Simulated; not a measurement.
# MgSe: single points about a listed cell, part 2 of 2

A set of self-consistent runs on MgSe under further strains and shifts, swapped elements, to map its energy surface near the listed cell.

DFT PBE, scalar-relativistic, plane waves, PAW. The steps go on from the part before.

## 6. One element swapped, cell strained: Mg → Cd

The COD entry's cell or inner coordinates are ideal or old and differ from later refinements, so a difference from it is no clean test against experiment.

File input.yaml:

```yaml
crystal:
  lattice:
    - [0.0, 2.7758010761, 2.7758010761]
    - [2.7758010761, 0.0, 2.7758010761]
    - [2.7758010761, 2.7758010761, 0.0]
  atoms:
    - { symbol: Cd, position: [0.0, 0.0, 0.0] }
    - { symbol: Se, position: [0.5, 0.5, 0.5] }
basis:
  ecutwfc: 420
kpoints:
  mp_grid: { grid: [14, 14, 14] }
hamiltonian:
  xc: pbe
scf:
  occupations: { method: gaussian, width: 0.1 }
output:
  forces: true
  stress: true
  eigenvalues: true
  populations: true
```

Launch:

```console
$ dft run input.yaml --threads 1 --pin off --max-ram 1331MiB --backend cpu --events-out ev --progress --plain --runs-dir out
```

What it wrote:

```text
Warning: RAYON_NUM_THREADS=1 ignored (pool sized by the plan → 1); use --threads N
Engine: dft, x86_64-unknown-linux-gnu
Pseudopotentials: kind: paw
Pseudopotential: Cd, paw, valence charge 20, recommended cutoff 420 eV (normal), Cd.paw
Pseudopotential: Se, paw, valence charge 16, recommended cutoff 420 eV (normal), Se.paw
Functional definition: PBE
  parameter kappa = 0.804
  parameter beta = 0.06672455060314922
  exchange = pbe_x(kappa = kappa, mu = beta*pi^2/3)
  correlation = pbe_c(beta = beta)
Crystal: 2 atoms, lattice volume = 42.775 Å³
Basis set: ecut = 420 eV, 869 PW (Γ), exchange–correlation on 54×54×54 points (8 copies of the dense FFT grid, shifted against one another)
Bands: 22, of which v1, the nominal top of the filled ones, is band 18 counted from 1 (17 counted from 0)
Symmetry: 48 space group operations
Space group: Fm-3m (ITA 225), of the structure as read, at distance tolerance 3.5e-5 Å
k-points: 104 of 2744
Non-local potential: Cd, projectors of the file, l = 0: 3, l = 1: 2, l = 2: 2, l = 3: 1
Non-local potential: Se, projectors of the file, l = 0: 2, l = 1: 2, l = 2: 3, l = 3: 1
PAW form: soft (Blöchl's): semilocal exchange-correlation on the pseudo side does not see the compensation charge
PAW one-centre angular grid: Cd, 590 points (default); XC on 64 Gauss nodes
PAW one-centre angular grid: Se, 590 points (default); XC on 64 Gauss nodes
Initial density: superposition of atomic densities (neutral atoms: chi_scale 0, normalization atom), corrected by the library's trained network
Initial wavefunctions: pseudopotential atomic-orbital guess
Functional: x = pbe(κ = 0.804, μ = 0.2195149727645171), c = pbe(β = 0.06672455060314922)
SCF iter   1: F=—  HF=-13724.407938 eV  |F-HF|=—  |Δ(HF+E_count)|=         —  Δρ=8.74e-4  dr2=2.28e-4  ethr=1.77e-3  ⟨swp⟩=5.3  Hψ=9335  notcnv=0
preconditioner: auto → none  [insulator: Δε(μ)=0.198 eV  Ē_g=12.683 eV  σ=0.100 eV  W_gap=0.69  n_scr=14 (ndim 8)  ℏωp=24.1 eV  f_vac=0.022  D(μ)=0.47/eV (n_scr^D=0)  ε∞_Penn≈4.6]
SCF iter   2: F=—  HF=-13724.408757 eV  |F-HF|=—  |Δ(HF+E_count)|=   8.19e-4  Δρ=3.31e-4  dr2=3.10e-5  ethr=6.34e-7  ⟨swp⟩=2.3  Hψ=5023  notcnv=0
SCF iter   3: F=—  HF=-13724.408822 eV  |F-HF|=—  |Δ(HF+E_count)|=   6.51e-5  Δρ=1.43e-4  dr2=5.93e-6  ethr=8.60e-8  ⟨swp⟩=2.0  Hψ=3225  notcnv=0
SCF iter   4: F=—  HF=-13724.408830 eV  |F-HF|=—  |Δ(HF+E_count)|=   7.92e-6  Δρ=1.71e-5  dr2=1.29e-7  ethr=1.65e-8  ⟨swp⟩=2.0  Hψ=3205  notcnv=0
SCF iter   5: F=—  HF=-13724.408830 eV  |F-HF|=—  |Δ(HF+E_count)|=   1.44e-7  Δρ=1.37e-5  dr2=1.27e-7  ethr=3.58e-10  ⟨swp⟩=2.0  Hψ=3243  notcnv=0
SCF iter   6: F=-13724.408830 eV  HF=-13724.408830 eV  |F-HF|=3.47e-10  |Δ(HF+E_count)|=   4.52e-8  Δρ=1.02e-6  dr2=1.93e-10  ethr=2.78e-10  ⟨swp⟩=2.9  Hψ=8184  notcnv=0
SCF 1 converged in 6 iterations: F = -13724.408830 eV  dr2 = 1.93e-10
SCF converged after 6 iterations
Free energy (F): -13724.408830 eV
Harris-Foulkes:  -13724.408830 eV  (|F-HF|=3.47e-10)
Internal energy: -13724.406464 eV  (E = F + TS)
E sigma→0 (E₀):  -13724.407647 eV
Entropy (-TS):   -0.002366 eV (-1.183 meV/atom)
Fermi energy:    11.859488 eV
--- Per-component energies (eV) ---
  E_band       = -747.965606
  E_kinetic    = 625.754129
  E_local      = -5243.488322  (includes V_loc(G=0)·N_el)
  E_nonlocal   = -561.914857
  E_hartree    = 2537.310463
  E_xc         = -282.058835
  E_vxc        = -321.361573  (∫ρ·V_xc dr)
  E_paw        = -5994.899604  (= ΣΔE_a)
  E_vpaw       = -321.575156  (= ΣTr[D̂ρ^β])
  E_aug_tail   = -0.000538  (compensation charges beyond the density's cutoff)
  E_ewald      = -4805.108900
  E_smearing   = -0.002366  (= −TS)
  E_closure    = 0.000000  (closes the sum)
  Σ components = -13724.408830   (vs F -13724.408830, Δ=0.00e0)
--- Forces (eV/Å), atoms counted from 1 ---
  atom   1  Cd    -0.00000000    -0.00000000    -0.00000000
  atom   2  Se    -0.00000000     0.00000000    -0.00000000
  max |Σ_I F_I| component: 4.44e-30 eV/Å
--- Stress (GPa, compression-positive) ---
        7.521446      -0.000000       0.000000
        0.000000       7.521446      -0.000000
       -0.000000      -0.000000       7.521446
  P = ⅓ Tr σ = 7.5214 GPa (75.214 kbar)
--- Band table (eV; the first three rows and the last of 104) ---
  k-point 0: bands = ["-90.2482", "-51.3210", "-51.3210", "-51.3210", "-35.1006", "-35.1006", "-35.0963", "-35.0963", "-35.0963", "-1.7397", "3.6928", "3.6928", "3.7121", "3.7121", "3.7121", "11.0343", "11.0343", "11.0343", "12.3608", "20.5829", "20.5829", "20.5829"]
  k-point 1: bands = ["-90.2482", "-51.3211", "-51.3210", "-51.3210", "-35.1006", "-35.1006", "-35.0962", "-35.0962", "-35.0962", "-1.6945", "3.6783", "3.6783", "3.7074", "3.7197", "3.7197", "10.3898", "11.0674", "11.0674", "12.9948", "19.9187", "20.5137", "20.5137"]
  k-point 2: bands = ["-90.2482", "-51.3212", "-51.3211", "-51.3211", "-35.1006", "-35.1006", "-35.0962", "-35.0962", "-35.0962", "-1.5634", "3.6345", "3.6345", "3.6922", "3.7446", "3.7446", "9.3900", "11.1618", "11.1618", "13.9331", "19.0608", "19.9573", "19.9573"]
  k-point 103: bands = ["-90.2482", "-51.3220", "-51.3218", "-51.3215", "-35.1006", "-35.1004", "-35.0961", "-35.0960", "-35.0957", "-0.6369", "3.5597", "3.6709", "3.7547", "3.9652", "4.4470", "7.9267", "8.4239", "8.4708", "14.7894", "18.2378", "18.8494", "19.9145"]
--- Löwdin populations: 2 sites ---
  site symbol       q [e]
     0     Cd     18.7694
     1     Se     17.0444
  spilling = 0.005174 (of n_electrons = 36.000000)
```

Run time: 10 s. Hardware: 1 thread of an x86-64 CPU, shared host; peak memory 0.39 GiB.

Per atom:

```tsv
atom	Löwdin electrons
Cd1	18.77
Se2	17.04
```

The Löwdin counts miss 0.19 of the 36 electrons, which the atomic orbitals do not span, so they are no charges.

## 7. Results

This closing draws on all 2 parts.

```
step                                                case  energy (meV/atom)  pressure (GPa)  largest force (eV/Å)  gap on the mesh (eV)
   3  substitution of an element, cell strained: Mg → Cd                n/a             1.2                  0.00                  0.00
   4                a distortion that keeps the symmetry               +0.0             0.6                  0.00                  1.79
   6         one element swapped, cell strained: Mg → Cd                n/a             7.5                  0.00                  0.00
```

Energies are counted from step 4, with the smearing taken to zero. Other atoms or functionals have another zero of energy (n/a). A gap of 0.00 means none on the mesh at this level.

In words: The final runs have no spin polarisation, so no magnetic state was tried and one may lie lower.

These are semilocal Kohn-Sham gaps, which aren't the measured quantity. Such gaps usually fall short of the measured ones.
